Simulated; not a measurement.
# TiPt: stress in a strained cell, part 2 of 2

Aim: deform TiPt (zz strain of -2 %) and compute stress, forces and field gradients with LAPW, PAW and all-electron datasets made for the crystal.

DFT PBEsol; a database cell (COD). «Crystal datasets» are all-electron PAW datasets made for this crystal. Earlier steps stand in the parts before.

## (5) Datasets made for this crystal

input.yaml

```yaml
crystal:
  lattice:
    - [3.192, 0.0, 0.0]
    - [0.0, 3.192, 0.0]
    - [0.0, 0.0, 3.12816]
  atoms:
    - { symbol: Ti, position: [0.5, 0.5, 0.5] }
    - { symbol: Pt, position: [0.0, 0.0, 0.0] }
kpoints:
  mp_grid: { grid: [10, 10, 10] }
scf:
  occupations: { method: fermi_dirac, width: 0.05 }
hamiltonian:
  xc: pbesol
  pseudopotentials: { kind: all_electron, datasets: crystal }
output:
  forces: true
  stress: true
  eigenvalues: true
  efg: { contact_densities: true }
```

Started as:

```bash
dft run input.yaml --threads 1 --pin off --max-ram 3072MiB --backend cpu --events-out ev --progress --plain --runs-dir out
```

Output:

```text
hamiltonian.pseudopotentials.datasets: crystal makes datasets for this crystal and solves the spheres of its atoms anew in each pass: cutoff 260.0 eV, the density's 1040.0 eV; for an error of 0.50 meV an atom under PBE, 1.0 meV for the cell; an energy difference from a run of another recipe may be off by several times the error for the cell, under r2SCAN by more, where some 0.1 meV an atom stays at smaller errors; Ti in spheres of 1.365 Å, 4 of its electrons in bands, 8 on its site; Pt in spheres of 1.376 Å, 10 of its electrons in bands, 8 on its site; only band paths and densities of states list, in semicore columns, the levels of the semicore shells that are solved separately: 3s of Ti, 3p of Ti, 5s of Pt, 5p of Pt
band count auto-derived: 13 (N_el = 14.0; filled up to band 7; 11 by the electrons, moments and atoms)
Pt: output.efg is read without spin–orbit coupling, which moves field gradients at and beside such atoms by some per cent and up to a factor of two; PAW files take it under magnetization.noncollinear and magnetization.spin_orbit
Engine: dft
Pseudopotentials: kind: all_electron
Pseudopotential: Ti, paw, valence charge 12, recommended cutoff 260 eV (normal), Koelling and Harmon's equation, gaussian nucleus
Pseudopotential: Pt, paw, valence charge 18, recommended cutoff 260 eV (normal), Koelling and Harmon's equation, gaussian nucleus
Functional definition: PBEsol
  exchange = pbesol_x
  correlation = pbesol_c
Crystal: 2 atoms, lattice volume = 31.872 Å³
Basis set: ecut = 260 eV, 297 PW (Γ), exchange–correlation on 36×36×36 points (8 copies of the dense FFT grid, shifted against one another)
Bands: 13, of which v1, the nominal top of the filled ones, is band 7 counted from 1 (6 counted from 0)
Symmetry: 16 space group operations
Space group: P4/mmm (ITA 123), of the structure as read, at distance tolerance 3.2e-5 Å
k-points: 126 of 1000
Non-local potential: Ti, projectors of the file, l = 0: 1, l = 1: 1, l = 2: 2
Non-local potential: Pt, projectors of the file, l = 0: 1, l = 1: 1, l = 2: 2
PAW form: soft (Blöchl's): semilocal exchange-correlation on the pseudo side does not see the compensation charge
PAW one-centre angular grid: Ti, 590 points (default); XC on its mesh's 1949 points in the sphere
PAW one-centre angular grid: Pt, 590 points (default); XC on its mesh's 1817 points in the sphere
Initial density: superposition of atomic densities (neutral atoms: chi_scale 0, normalization atom)
Initial wavefunctions: pseudopotential atomic-orbital guess
Functional: x = pbesol(κ = 0.804, μ = 0.12345679012345678), c = pbesol(β = 0.046)
iter 1 solved again at ethr=5.11e-2 eV; its pass at ethr=1.00e-1 eV (dr2=7.16e0 eV) is discarded
SCF iter   1: F=—  HF=-524028.559271 eV  |F-HF|=—  |Δ(HF+E_count)|=         —  Δρ=1.35e-1  dr2=7.22e0  ethr=5.11e-2  ⟨swp⟩=2.0  Hψ=9701  notcnv=0
preconditioner: auto → none  [metal: Δε(μ)=0.014 eV  Ē_g=6.442 eV  σ=0.050 eV  W_gap=0.07  n_scr=6 (ndim 8)  ℏωp=24.6 eV  f_vac=0.000  D(μ)=3.08/eV (n_scr^D=32)  sad-step TF]
SCF iter   2: F=—  HF=-524027.592940 eV  |F-HF|=—  |Δ(HF+E_count)|=   9.66e-1  Δρ=5.20e-2  dr2=9.16e-1  ethr=5.11e-2  ⟨swp⟩=2.0  Hψ=3277  notcnv=0
SCF iter   3: F=—  HF=-524027.414006 eV  |F-HF|=—  |Δ(HF+E_count)|=   1.79e-1  Δρ=4.89e-2  dr2=1.30e0  ethr=6.54e-3  ⟨swp⟩=3.2  Hψ=4501  notcnv=0
SCF iter   4: F=—  HF=-524027.296748 eV  |F-HF|=—  |Δ(HF+E_count)|=   1.17e-1  Δρ=2.85e-2  dr2=4.13e-1  ethr=6.54e-3  ⟨swp⟩=3.0  Hψ=3642  notcnv=0
SCF iter   5: F=—  HF=-524027.287504 eV  |F-HF|=—  |Δ(HF+E_count)|=   9.24e-3  Δρ=9.93e-3  dr2=5.10e-2  ethr=2.95e-3  ⟨swp⟩=2.1  Hψ=3293  notcnv=0
iter 6 solved again at ethr=9.22e-6 eV; its pass at ethr=3.64e-4 eV (dr2=1.29e-3 eV) is discarded
SCF iter   6: F=—  HF=-524027.288616 eV  |F-HF|=—  |Δ(HF+E_count)|=   1.11e-3  Δρ=1.79e-3  dr2=1.34e-3  ethr=9.22e-6  ⟨swp⟩=2.1  Hψ=8889  notcnv=0
SCF iter   7: F=—  HF=-524027.288646 eV  |F-HF|=—  |Δ(HF+E_count)|=   2.95e-5  Δρ=6.22e-4  dr2=1.65e-4  ethr=9.22e-6  ⟨swp⟩=2.0  Hψ=2638  notcnv=0
SCF iter   8: F=—  HF=-524027.288640 eV  |F-HF|=—  |Δ(HF+E_count)|=   5.82e-6  Δρ=1.03e-4  dr2=2.98e-6  ethr=1.18e-6  ⟨swp⟩=2.4  Hψ=2683  notcnv=0
SCF iter   9: F=—  HF=-524027.288640 eV  |F-HF|=—  |Δ(HF+E_count)|=   7.59e-8  Δρ=1.38e-5  dr2=2.88e-8  ethr=2.13e-8  ⟨swp⟩=3.1  Hψ=3093  notcnv=0
SCF iter  10: F=-524027.288640 eV  HF=-524027.288640 eV  |F-HF|=1.16e-10  |Δ(HF+E_count)|=   4.60e-9  Δρ=1.12e-6  dr2=1.52e-10  ethr=2.06e-10  ⟨swp⟩=3.3  Hψ=3321  notcnv=0
SCF 1 converged in 10 iterations: F = -524027.288640 eV  dr2 = 1.52e-10
  Residual-converged pass: ⟨swp⟩=3.1  Hψ=3159  notcnv=0  max |occ|·‖R‖ = 5.2e-6 eV (tolerance 5.3e-6 eV)  dr2=1.49e-10  dr2_onsite=6.11e-10  max |Δocc| = 9.9e-10
SCF converged after 10 iterations
Free energy (F): -524027.288640 eV
Harris-Foulkes:  -524027.288640 eV  (|F-HF|=1.16e-10)
Internal energy: -524027.266784 eV  (E = F + TS)
E sigma→0 (E₀):  -524027.277712 eV
Entropy (-TS):   -0.021856 eV (-10.928 meV/atom)
Past the cutoff: the bands carry plane waves up to 1.75 times it, of which those up to 1.5 times it add -0.000543 eV an atom, each by itself; the spheres take 0.000308 eV an atom off the energy for waves past 1.75 times it
By the cutoff:   a pressure is off by up to 0.008 GPa (1.2 times the spheres' own share and the shells' term, over an atom's volume, and 0.004 GPa: a bound that held against runs at twice the plane waves)
Past the cutoffs: a stress includes 0.0030 GPa for waves and charges beyond them, in addition to the slope of what the spheres take
In the spheres:  the bands' charges fall short by 2.2e-6 e at most (sound up to 1e-3), those of shells solved beside the bands by 3.4e-6 e (sound up to 5e-4)
Fermi energy:    21.472529 eV
--- Per-component energies (eV) ---
  The terms above E_closure are by the made datasets' own strengths, without shells solved beside the bands.
--- Forces (eV/Å), atoms counted from 1 ---
  atom   1  Ti     0.00000000    -0.00000000     0.00000000
  atom   2  Pt     0.00000000     0.00000000     0.00000000
  max |Σ_I F_I| component: 3.94e-31 eV/Å
--- Stress (GPa, compression-positive) ---
       -5.145563       0.000000       0.000000
        0.000000      -5.145563       0.000000
        0.000000       0.000000      -5.983002
  P = ⅓ Tr σ = -5.4247 GPa (-54.247 kbar)
  It holds what live shells' own plane waves past their cutoff add
--- PAW observables at the nuclei: V_zz in 10²¹ V/m², potentials from the cell's mean, atoms counted from 1 ---
  atom   1  Ti V_zz =    -0.152980   η = 0.0000   by run symmetry: allowed
            electrostatic potential = -2536.453633 V   contact ρ = 56688.547669 e/Å³
  atom   2  Pt V_zz =    +0.072512   η = 0.0000   by run symmetry: allowed
            electrostatic potential = -16118.681145 V   contact ρ = 12062431.362131 e/Å³
--- Band table (eV; the first three rows and the last of 126) ---
  k-point 0: bands = ["12.7119", "15.7717", "15.7732", "18.3823", "18.5124", "18.5124", "22.0414", "22.2062", "23.7500", "23.7500", "23.7624"]
  k-point 1: bands = ["12.9105", "15.8509", "15.9046", "18.4319", "18.4594", "18.4594", "22.0611", "22.1030", "23.4231", "23.4231", "23.6793"]
  k-point 2: bands = ["13.4747", "16.0752", "16.2691", "18.3242", "18.3242", "18.5691", "21.6660", "22.2267", "22.7582", "22.7582", "23.4554"]
  k-point 125: bands = ["16.6650", "16.6650", "16.7536", "19.4580", "19.4580", "19.5152", "20.0164", "20.1158", "23.6809", "23.7758", "25.4365"]
```

It took 13 s on 1 thread of Arm Neoverse V2, shared host; peak memory 0.57 GiB.

Read from it: pressure -5.42 GPa; no gap; Vzz Ti1 -0.15 (η = 0.00), Pt2 0.07 (η = 0.00) (10²¹ V/m²).

## (6) Side by side

Stress (GPa, compression positive):

| method | xx | yy | zz | yz | xz | xy |
| --- | --- | --- | --- | --- | --- | --- |
| LAPW | -5.15 | -5.15 | -5.99 | 0.00 | 0.00 | 0.00 |
| PAW | -5.14 | -5.14 | -5.96 | 0.00 | 0.00 | 0.00 |
| crystal datasets | -5.15 | -5.15 | -5.98 | 0.00 | 0.00 | 0.00 |

| method | pressure (GPa) | Vzz Ti1 (10²¹ V/m²) | Vzz Pt2 (10²¹ V/m²) | SCF cycles, all passes |
| --- | --- | --- | --- | --- |
| LAPW | -5.43 | – | – | 11 |
| PAW | -5.41 | -0.14 | 0.04 | 6 |
| crystal datasets | -5.42 | -0.15 | 0.07 | 10 |

## (7) Results

What follows sums up all 2 parts.

| quantity | value |
| --- | --- |
| pressure | LAPW -5.43, PAW -5.41, crystal datasets -5.42 GPa |
| largest shear or deviatoric stress (LAPW) | 0.56 GPa |

**Reading.** The largest part of the stress beyond the pressure is 0.56 GPa in size, in the zz component; the atoms are carried along and not relaxed. No run of the undeformed cell stands beside it, so the pressure holds what the given cell had before the change. PAW: stress within 0.02 GPa of LAPW. Crystal datasets: stress within 0.01 GPa of LAPW. Spin-orbit coupling is left out, though the cell holds Pt; in elements this heavy it can shift bands and gaps by tenths of an eV.
